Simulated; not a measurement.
# Ti2O (100): surface energy and levels, part 2 of 2

Aim: for Ti2O, compute energy, relaxation and work function or band edges of the (100) face.

DFT PBE, scalar-relativistic, plane waves, PAW.

## (6) All atoms of the slab relaxed

The input, input.yaml:

```yaml
crystal:
  lattice:
    - [2.9789705347, 0.0, 0.0]
    - [0.0, 4.8053027723, 0.0]
    - [0.0, 0.0, 25.3194566408]
  atoms:
    - { symbol: O, position: [0.5, 0.0, 0.2962148875] }
    - { symbol: Ti, position: [0.0, 0.2661701761, 0.3301790729] }
    - { symbol: Ti, position: [0.5, 0.7338298239, 0.3641432583] }
    - { symbol: O, position: [0.0, 0.0, 0.3981074437] }
    - { symbol: Ti, position: [0.5, 0.2661701761, 0.4320716292] }
    - { symbol: Ti, position: [0.0, 0.7338298239, 0.4660358146] }
    - { symbol: O, position: [0.5, 0.0, 0.5] }
    - { symbol: Ti, position: [0.0, 0.2661701761, 0.5339641854] }
    - { symbol: Ti, position: [0.5, 0.7338298239, 0.5679283708] }
    - { symbol: O, position: [0.0, 0.0, 0.6018925563] }
    - { symbol: Ti, position: [0.5, 0.2661701761, 0.6358567417] }
    - { symbol: Ti, position: [0.0, 0.7338298239, 0.6698209271] }
    - { symbol: O, position: [0.5, 0.0, 0.7037851125] }
basis:
  ecutwfc: 420
kpoints:
  mp_grid: { grid: [12, 7, 1] }
hamiltonian:
  xc: pbe
scf:
  occupations: { method: gaussian, width: 0.1 }
output:
  forces: true
  eigenvalues: true
  write_density: true
  write_potential: true
  elf: true
  volumetric_format: npy
relax:
  adjacent_minimum: "off"
  f_tol: 0.02
  max_steps: 60
efield:
  axis: 3
  dipole_correction: true
  ramp_width: 0.04
```

On the command line:

```console
> dft run input.yaml --threads 1 --pin off --max-ram 2560MiB --backend cpu --events-out ev --progress --plain --runs-dir out
```

What it wrote:

```text
Warning: RAYON_NUM_THREADS=1 ignored (pool sized by the plan → 1); use --threads N
Engine: dft, x86_64-unknown-linux-gnu
Pseudopotentials: kind: paw
Pseudopotential: O, paw, valence charge 6, recommended cutoff 420 eV (normal), O.paw
Pseudopotential: Ti, paw, valence charge 12, recommended cutoff 420 eV (normal), Ti.paw
Functional definition: PBE
  parameter kappa = 0.804
  parameter beta = 0.06672455060314922
  exchange = pbe_x(kappa = kappa, mu = beta*pi^2/3)
  correlation = pbe_c(beta = beta)
Crystal: 13 atoms, lattice volume = 362.444 Å³
Basis set: ecut = 420 eV, 7009 PW (Γ), exchange–correlation on 40×72×360 points (8 copies of the dense FFT grid, shifted against one another)
Bands: 76, of which v1, the nominal top of the filled ones, is band 63 counted from 1 (62 counted from 0)
Symmetry: 2 space group operations
k-points: 28 of 84 (time reversal used)
Non-local potential: O, projectors of the file, l = 0: 2, l = 1: 2, l = 2: 1
Non-local potential: Ti, projectors of the file, l = 0: 3, l = 1: 2, l = 2: 3, l = 3: 1
PAW form: soft (Blöchl's): semilocal exchange-correlation on the pseudo side does not see the compensation charge
PAW one-centre angular grid: O, 110 points (default); XC on 64 Gauss nodes
PAW one-centre angular grid: Ti, 590 points (default); XC on 64 Gauss nodes
Initial density: superposition of atomic densities (neutral atoms: chi_scale 0, normalization atom), corrected by the library's trained network
Initial wavefunctions: pseudopotential atomic-orbital guess
Functional: x = pbe(κ = 0.804, μ = 0.2195149727645171), c = pbe(β = 0.06672455060314922)
SCF iter   1: F=—  HF=-22843.792903 eV  |F-HF|=—  |Δ(HF+E_count)|=         —  Δρ=1.17e-2  dr2=2.53e0  ethr=1.77e-3  p=0.000 e·Å  D=9.84e-14 V/Å  ΔV_dip=-0.00 eV  dr2_dipole=3.81e-8  V_vac-E_F(+/−)=4.94/4.94 eV  ⟨swp⟩=6.8  Hψ=8950  notcnv=0
efield: sawtooth ramp at fractional position 0.9800 (placed from the atoms, in the widest stretch of the axis that holds none; the zero of the levels goes with the place), width 0.0400; the density the first Hamiltonian is built on has a dipole p = 0.000 e·Å; the dipole correction subtracts the counter field D = 9.84e-14 V/Å, which shifts the + side's vacuum level by -0.00 eV against the − side's; the planar-averaged density in the ramp window peaks in size at 5.5e-6 e/Å³
preconditioner: auto → LDOS  [metal: Δε(μ)=0.051 eV  Ē_g=7.427 eV  σ=0.100 eV  W_gap=0.28  n_scr=62 (ndim 8)  ℏωp=15.4 eV  f_vac=0.519  D(μ)=6.35/eV (n_scr^D=32)  β→1.0]
SCF iter   2: F=—  HF=-22843.718529 eV  |F-HF|=—  |Δ(HF+E_count)|=   7.44e-2  Δρ=8.03e-3  dr2=1.26e0  ethr=1.77e-3  p=-0.000 e·Å  D=-4.82e-6 V/Å  ΔV_dip=0.00 eV  dr2_dipole=5.88e-7  V_vac-E_F(+/−)=5.46/5.46 eV  ⟨swp⟩=2.1  Hψ=2884  notcnv=0  defer=143
SCF iter   3: F=—  HF=-22843.665283 eV  |F-HF|=—  |Δ(HF+E_count)|=   5.32e-2  Δρ=1.40e-3  dr2=2.01e-2  ethr=1.00e-3  p=-0.000 e·Å  D=-3.42e-6 V/Å  ΔV_dip=0.00 eV  dr2_dipole=1.58e-8  V_vac-E_F(+/−)=5.32/5.32 eV  ⟨swp⟩=2.0  Hψ=2290  notcnv=0  defer=143
SCF iter   4: F=—  HF=-22843.666310 eV  |F-HF|=—  |Δ(HF+E_count)|=   1.03e-3  Δρ=8.20e-4  dr2=2.86e-3  ethr=1.60e-5  p=-0.000 e·Å  D=-7.77e-7 V/Å  ΔV_dip=0.00 eV  dr2_dipole=9.48e-10  V_vac-E_F(+/−)=5.36/5.36 eV  ⟨swp⟩=2.9  Hψ=2930  notcnv=0  defer=143
SCF iter   5: F=—  HF=-22843.666471 eV  |F-HF|=—  |Δ(HF+E_count)|=   1.62e-4  Δρ=3.44e-4  dr2=3.29e-4  ethr=2.27e-6  p=-0.000 e·Å  D=-1.60e-7 V/Å  ΔV_dip=0.00 eV  dr2_dipole=2.33e-10  V_vac-E_F(+/−)=5.35/5.35 eV  ⟨swp⟩=2.0  Hψ=3022  notcnv=0  defer=143
SCF iter   6: F=—  HF=-22843.666648 eV  |F-HF|=—  |Δ(HF+E_count)|=   1.77e-4  Δρ=1.74e-4  dr2=8.35e-5  ethr=2.61e-7  p=0.000 e·Å  D=8.91e-8 V/Å  ΔV_dip=-0.00 eV  dr2_dipole=3.29e-11  V_vac-E_F(+/−)=5.35/5.35 eV  ⟨swp⟩=2.5  Hψ=3015  notcnv=0  defer=143
SCF iter   7: F=—  HF=-22843.666700 eV  |F-HF|=—  |Δ(HF+E_count)|=   5.18e-5  Δρ=7.67e-5  dr2=1.25e-5  ethr=6.63e-8  p=0.000 e·Å  D=1.94e-8 V/Å  ΔV_dip=-0.00 eV  dr2_dipole=3.29e-12  V_vac-E_F(+/−)=5.35/5.35 eV  ⟨swp⟩=2.4  Hψ=2918  notcnv=0  defer=143
SCF iter   8: F=-22843.666720 eV  HF=-22843.666718 eV  |F-HF|=2.20e-6  |Δ(HF+E_count)|=   1.84e-5  Δρ=2.63e-5  dr2=1.52e-6  ethr=7.94e-9  p=0.000 e·Å  D=2.88e-8 V/Å  ΔV_dip=-0.00 eV  dr2_dipole=4.22e-12  V_vac-E_F(+/−)=5.35/5.35 eV  ⟨swp⟩=25.9  Hψ=23477  notcnv=0
SCF 1 converged in 8 iterations: F = -22843.666720 eV  dr2 = 1.52e-6
relax step   1: F+E_penalty+E_count = -22843.66672048 eV  Δ(F+E_penalty+E_count) = +0.000e0 eV  max|allowed force component| = 3.205e0 eV/Å  Δτ_max = 0.0000 Å  (8 SCF iters, dr2 threshold 1.00e-5 eV, accepted)
[... from here on, the SCF cycles and remarks between the steps are left out ...]
relax step   2: F+E_penalty+E_count = -22845.11032289 eV  Δ(F+E_penalty+E_count) = -1.444e0 eV  max|allowed force component| = 1.104e0 eV/Å  Δτ_max = 0.1574 Å  (7 SCF iters, dr2 threshold 1.00e-4 eV, accepted)
relax step   3: F+E_penalty+E_count = -22845.25059359 eV  Δ(F+E_penalty+E_count) = -1.403e-1 eV  max|allowed force component| = 5.023e-1 eV/Å  Δτ_max = 0.1945 Å  (6 SCF iters, dr2 threshold 7.61e-5 eV, accepted)
relax step   4: F+E_penalty+E_count = -22845.30306888 eV  Δ(F+E_penalty+E_count) = -5.248e-2 eV  max|allowed force component| = 1.713e-1 eV/Å  Δτ_max = 0.0841 Å  (6 SCF iters, dr2 threshold 2.99e-5 eV, accepted)
relax step   5: F+E_penalty+E_count = -22845.30412152 eV  Δ(F+E_penalty+E_count) = -1.053e-3 eV  max|allowed force component| = 1.636e-1 eV/Å  Δτ_max = 0.0303 Å  (6 SCF iters, dr2 threshold 3.41e-6 eV, accepted)
relax step   6: F+E_penalty+E_count = -22845.30947784 eV  Δ(F+E_penalty+E_count) = -5.356e-3 eV  max|allowed force component| = 6.621e-2 eV/Å  Δτ_max = 0.0143 Å  (5 SCF iters, dr2 threshold 3.11e-6 eV, accepted)
relax step   7: F+E_penalty+E_count = -22845.31083747 eV  Δ(F+E_penalty+E_count) = -1.360e-3 eV  max|allowed force component| = 3.192e-2 eV/Å  Δτ_max = 0.0087 Å  (5 SCF iters, dr2 threshold 7.18e-7 eV, accepted)
relax step   8: F+E_penalty+E_count = -22845.31114394 eV  Δ(F+E_penalty+E_count) = -3.065e-4 eV  max|allowed force component| = 1.979e-2 eV/Å  Δτ_max = 0.0036 Å  (5 SCF iters, accepted)
WARN: The output density's exchange-correlation potential varies sharply where the density is thin. Do not read a vacuum level from v_tot or v_xc, or from such a field of the output density. On a cell that repeats whose density bears no net charge and no dipole along the vacuum's axis use v_es (v_loc + v_h of the components); under efield.dipole_correction with no amplitude use v_es + v_field, which holds any external_charges[].barrier, or the levels of the report's work_function block, which leave it out; under a non-zero efield.amplitude the vacuum is tilted and has no level; on a cell that repeats and bears such a dipole with no correction it is tilted too, and efield.dipole_correction with no amplitude gives each side of its ramp a level where efield: is served; in a cell that repeats whose density bears a net charge (total_charge, or a fill off its count) it is curved and has none; of a slab under crystal.periodic whose density bears no net charge use v_es, which has a level on each side, short of where the two are joined; of another it falls or rises all the way out and has none; of a slab beside external_charges read slab_vacuum_level instead, which it has where they leave it neutral. The grid or the basis barely resolves most such structure, and the values can differ between equally converged runs; as a rule a tighter scf.convergence.dr2_threshold does not remove it. Where the density itself ripples (under the LDA too) a higher basis.ecutwfc lessens it. The files hold the spikes' plane waves up to the density's cutoff. Files: v_tot_of_output_density and the like, and their columns of v_z.tsv (output.write_potential); v_xc_of_output_density and the like, and their columns of v_comp_z.tsv (output.write_potential_components). Measured: with its Gaussian average of σ = 0.25 Å subtracted twice, the exchange-correlation potential is over 0.1 eV at 3 of the grid points where the equally averaged density (valence and model cores) is under 1e-3 e/Å³, and 0.116 eV at the most among them, at an averaged density of 2.8e-8 e/Å³. The input density's (outcome.potential() and, of a run that writes arrays, v_tot and v_xc) is over 0.1 eV, so measured, at 117 points of its own thin density, 0.165 eV at the most. See output.write_potential in the manual, Limitations
SCF converged after 5 iterations
Free energy (F): -22845.311144 eV
Harris-Foulkes:  -22845.311144 eV  (|F-HF|=2.61e-8)
Internal energy: -22845.283769 eV  (E = F + TS)
E sigma→0 (E₀):  -22845.297456 eV
Entropy (-TS):   -0.027375 eV (-2.106 meV/atom)
Fermi energy:    3.678252 eV
Dipole field:    D = 0.000000 V/Å  (p = 0.000000 e·Å, saw-weighted, corrected)
Work function:   Φ+ = 4.5856 eV   Φ− = 4.5856 eV
Levels:          The Fermi level and band energies are counted from a zero that moves with the ramp; work functions are not
--- Per-component energies (eV) ---
  E_band       = -2473.612349
  E_kinetic    = 3060.732339
  E_local      = -147537.656854  (includes V_loc(G=0)·N_el)
  E_nonlocal   = 299.001313
  E_hartree    = 72348.199662
  E_xc         = -1152.254488
  E_vxc        = -1451.476523  (∫ρ·V_xc dr)
  E_paw        = -9168.593741  (= ΣΔE_a)
  E_vpaw       = -1540.660373  (= ΣTr[D̂ρ^β])
  E_aug_tail   = 0.013123  (compensation charges beyond the density's cutoff)
  E_efield     = 0.000000  (sawtooth field / dipole correction)
  E_vefield    = 0.000000  (∫n·V_field dr)
  E_ewald      = 59305.274876
  E_smearing   = -0.027375  (= −TS)
  E_closure    = -0.000000  (closes the sum)
  Σ components = -22845.311144   (vs F -22845.311144, Δ=0.00e0)
--- Forces (eV/Å), atoms counted from 1 ---
  atom   1  O      0.00000000    -0.00028972    -0.01182730
  atom   2  Ti     0.00000000    -0.01979406     0.00673974
  atom   3  Ti     0.00000000     0.01805772     0.00693739
  atom   4  O      0.00000000     0.00307354    -0.00113191
  atom   5  Ti     0.00000000     0.00035598    -0.00154682
  atom   6  Ti     0.00000000    -0.00051134    -0.00023475
  atom   7  O      0.00000000    -0.00000031     0.00000001
  atom   8  Ti     0.00000000     0.00051166     0.00023485
  atom   9  Ti     0.00000000    -0.00035545     0.00154673
  atom  10  O      0.00000000    -0.00307393     0.00113187
  atom  11  Ti     0.00000000    -0.01805763    -0.00693682
  atom  12  Ti     0.00000000     0.01979389    -0.00674022
  atom  13  O      0.00000000     0.00028965     0.01182731
  max |Σ_I F_I| component: 7.91e-8 eV/Å
--- Band table (eV; the first three rows and the last of 28) ---
  k-point 0: bands = ["-53.6608", "-53.6605", "-53.5338", "-53.5292", "-53.4994", "-53.4486", "-53.4029", "-53.3836", "-30.2406", "-30.2268", "-30.1097", "-30.0508", "-30.0298", "-29.9444", "-29.9140", "-29.8986", "-29.8747", "-29.8743", "-29.7738", "-29.7517", "-29.6694", "-29.6276", "-29.6107", "-29.5970", "-29.5790", "-29.5764", "-29.5659", "-29.5543", "-29.5255", "-29.5117", "-29.4850", "-29.4758", "-17.3845", "-17.2501", "-17.0788", "-15.4814", "-15.4813", "-4.3674", "-3.8270", "-3.8173", "-3.5267", "-3.2914", "-2.9811", "-2.6931", "-2.5298", "-2.3973", "-1.9981", "-1.9980", "-1.5085", "-1.4259", "-1.3636", "-1.3632", "0.3834", "1.0643", "1.2788", "2.2401", "2.4077", "2.9254", "2.9862", "3.1978", "3.2596", "3.5548", "3.9035", "4.2698", "4.2854", "4.4403", "4.5551", "4.5961", "4.7583", "4.7934", "4.9126", "4.9403", "4.9504", "5.0497", "5.1982", "5.4387"]
[... 3 lines left out ...]
--- Relaxed structure (8 steps of the walk, 8 accepted, 0 SCFs on fresh bases) ---
  F+E_penalty+E_count = -22845.31114394 eV   max|allowed force component| = 1.979e-2 eV/Å
  atoms:
    - { symbol: O, position: [0.5, 0.02700812820516386, 0.30261069153152587] }
    - { symbol: Ti, position: [0.0, 0.2239921611966491, 0.33142323472050567] }
    - { symbol: Ti, position: [0.5, 0.7331326714941846, 0.3601545664303096] }
    - { symbol: O, position: [0.0, -0.007519693440389421, 0.39852860767198284] }
    - { symbol: Ti, position: [0.5, 0.26594709746155315, 0.4330637828810341] }
    - { symbol: Ti, position: [0.0, 0.7351181041091756, 0.46535620930347904] }
    - { symbol: O, position: [0.5, -4.972319356009788e-9, 0.5000000000151013] }
    - { symbol: Ti, position: [0.0, 0.2648818783231658, 0.5346437889668084] }
    - { symbol: Ti, position: [0.5, 0.7340528872460749, 0.5669362178956233] }
    - { symbol: O, position: [0.0, 0.007519693968274804, 0.6014713928066916] }
    - { symbol: Ti, position: [0.5, 0.2668673352429473, 0.6398454299298416] }
    - { symbol: Ti, position: [0.0, 0.7760078569807084, 0.668576768278972] }
    - { symbol: O, position: [0.5, -0.02700811581518906, 0.6973893095681242] }
```

Run time: 12 min. Hardware: 1 thread of Intel Xeon Platinum 8259CL at 2.50GHz (Skylake/Cascade Lake), shared host; peak memory 0.99 GiB.

Relaxation path:

```
step  E - E(step 1) (eV/cell)  largest force component (eV/Å)
   1                   0.0000                          3.2052
   2                  -1.4436                          1.1036
   3                  -1.5839                          0.5023
   4                  -1.6363                          0.1713
   5                  -1.6374                          0.1636
   6                  -1.6428                          0.0662
   7                  -1.6441                          0.0319
   8                  -1.6444                          0.0198
```

Step 1 is the start.

From the log: work function 4.59 eV.

Plane-averaged electrostatic potential energy of an electron across the slab, counted from the Fermi level:

(z (Å), V (eV)): (1.69, 4.59), (2.25, 4.59), (2.53, 4.59), (3.09, 4.58), (3.38, 4.58), (3.94, 4.58), (4.50, 4.58), (4.78, 4.58), (5.35, 4.57), (5.63, 4.56), (6.19, 4.45), (6.75, 3.80), (7.03, 2.42), (7.60, -4.60), (7.88, -7.38), (8.44, -9.94), (8.72, -11.39), (9.28, -8.05), (9.85, -6.42), (10.13, -6.52), (10.69, -7.42), (10.97, -8.91), (11.53, -10.54), (12.10, -7.46), (12.38, -7.36), (12.94, -7.36), (13.22, -7.46), (13.79, -10.54), (14.35, -8.91), (14.63, -7.42), (15.19, -6.52), (15.47, -6.42), (16.04, -8.05), (16.60, -11.39), (16.88, -9.94), (17.44, -7.38), (17.72, -4.60), (18.29, 2.42), (18.57, 3.80), (19.13, 4.45), (19.69, 4.56), (19.97, 4.57), (20.54, 4.58), (20.82, 4.58), (21.38, 4.58), (21.94, 4.58), (22.22, 4.58), (22.79, 4.59), (23.07, 4.59), (23.63, 4.59)

Density in a lattice plane of the grid's cell (edges 4.81 and 25.32 Å, at 0.500 of the third edge), which holds O and Ti.

Values in e/Å³, 12 rows by 6 columns:
```
0.00 0.00 0.00 0.00 0.00 0.00
0.00 0.00 0.00 0.00 0.00 0.00
0.05 0.02 0.00 0.01 0.01 0.03
0.92 1.06 1.53 0.21 0.18 0.40
0.15 0.14 0.22 0.25 4.59 2.89
7.25 0.77 0.15 0.16 0.15 0.77
0.15 2.89 4.59 0.25 0.22 0.14
0.92 0.40 0.18 0.21 1.53 1.06
0.05 0.03 0.01 0.01 0.00 0.02
0.00 0.00 0.00 0.00 0.00 0.00
0.00 0.00 0.00 0.00 0.00 0.00
0.00 0.00 0.00 0.00 0.00 0.00
```
Columns run along the first of these edges and rows up along the second, over one cell in 6 and 12 even steps from the bottom left corner. Atoms in the plane (fractional): O at (0.03, 0.30), Ti at (0.73, 0.36), Ti at (0.27, 0.43), O at (1.00, 0.50), Ti at (0.73, 0.57), Ti at (0.27, 0.64), O at (0.97, 0.70).

ELF in the same plane.

Ten even steps from ' ' (0.00) to '@' (0.80):
```
            
            
            
            
++..  ..  ::
++%%  ##::@@
::##**--##::
....::----..
..::##--####
==%%--%%--%%
..####--##::
....----::..
::::##--**##
++@@::##  %%
++::  ..  ..
            
            
            
            
            
```
Columns run along the first of these edges and rows up along the second, over one cell in 6 and 20 even steps from the bottom left corner. Atoms in the plane (fractional): O at (0.03, 0.30), Ti at (0.73, 0.36), Ti at (0.27, 0.43), O at (1.00, 0.50), Ti at (0.73, 0.57), Ti at (0.27, 0.64), O at (0.97, 0.70).

Both are smooth fields of the valence electrons: close to the nuclei they are not physical.

Maxima of ELF outside the ion cores: 0.85 beside O, off the lines to its neighbours, 0.6 Å from O; 0.84 between the atoms, 1.7 Å from Ti; 0.82 in the shell around O, 0.6 Å from O.

## (7) What the (100) slab gives

|  | as cut | relaxed |
| --- | --- | --- |
| work function | 5.35 eV | 4.59 eV |
| dipole along +c (e·Å/cell) | 0.000 | 0.000 |

Spacings of the planes, from the bottom up:

| plane | atoms | spacing to the next, as cut (Å) | relaxed (Å) | change (%) | rumpling (Å) |
| --- | --- | --- | --- | --- | --- |
| 1 | O | 0.860 | 0.730 | -15.2 | 0.000 |
| 2 | Ti | 0.860 | 0.727 | -15.4 | 0.000 |
| 3 | Ti | 0.860 | 0.972 | +13.0 | 0.000 |
| 4 | O | 0.860 | 0.874 | +1.7 | 0.000 |
| 5 | Ti | 0.860 | 0.818 | -4.9 | 0.000 |
| 6 | Ti | 0.860 | 0.877 | +2.0 | 0.000 |
| 7 | O | 0.860 | 0.877 | +2.0 | 0.000 |
| 8 | Ti | 0.860 | 0.818 | -4.9 | 0.000 |
| 9 | Ti | 0.860 | 0.874 | +1.7 | 0.000 |
| 10 | O | 0.860 | 0.972 | +13.0 | 0.000 |
| 11 | Ti | 0.860 | 0.727 | -15.4 | 0.000 |
| 12 | Ti | 0.860 | 0.730 | -15.2 | 0.000 |
| 13 | O |  |  |  | 0.000 |

## (8) Outcome

The summary covers parts 1 to 2.

```
                               quantity               value
          slab (100), cut with O on top  not stoichiometric
work function, (100), cut with O on top             4.59 eV
```

The outermost spacing of (100) contracts by 15.2 %, and relaxation gains 0.926 J/m² a face. This cut is not stoichiometric (Ti8O5); a surface energy would need chemical potentials. Spin polarisation is off in the runs that give these values; a magnetic solution could lie lower.
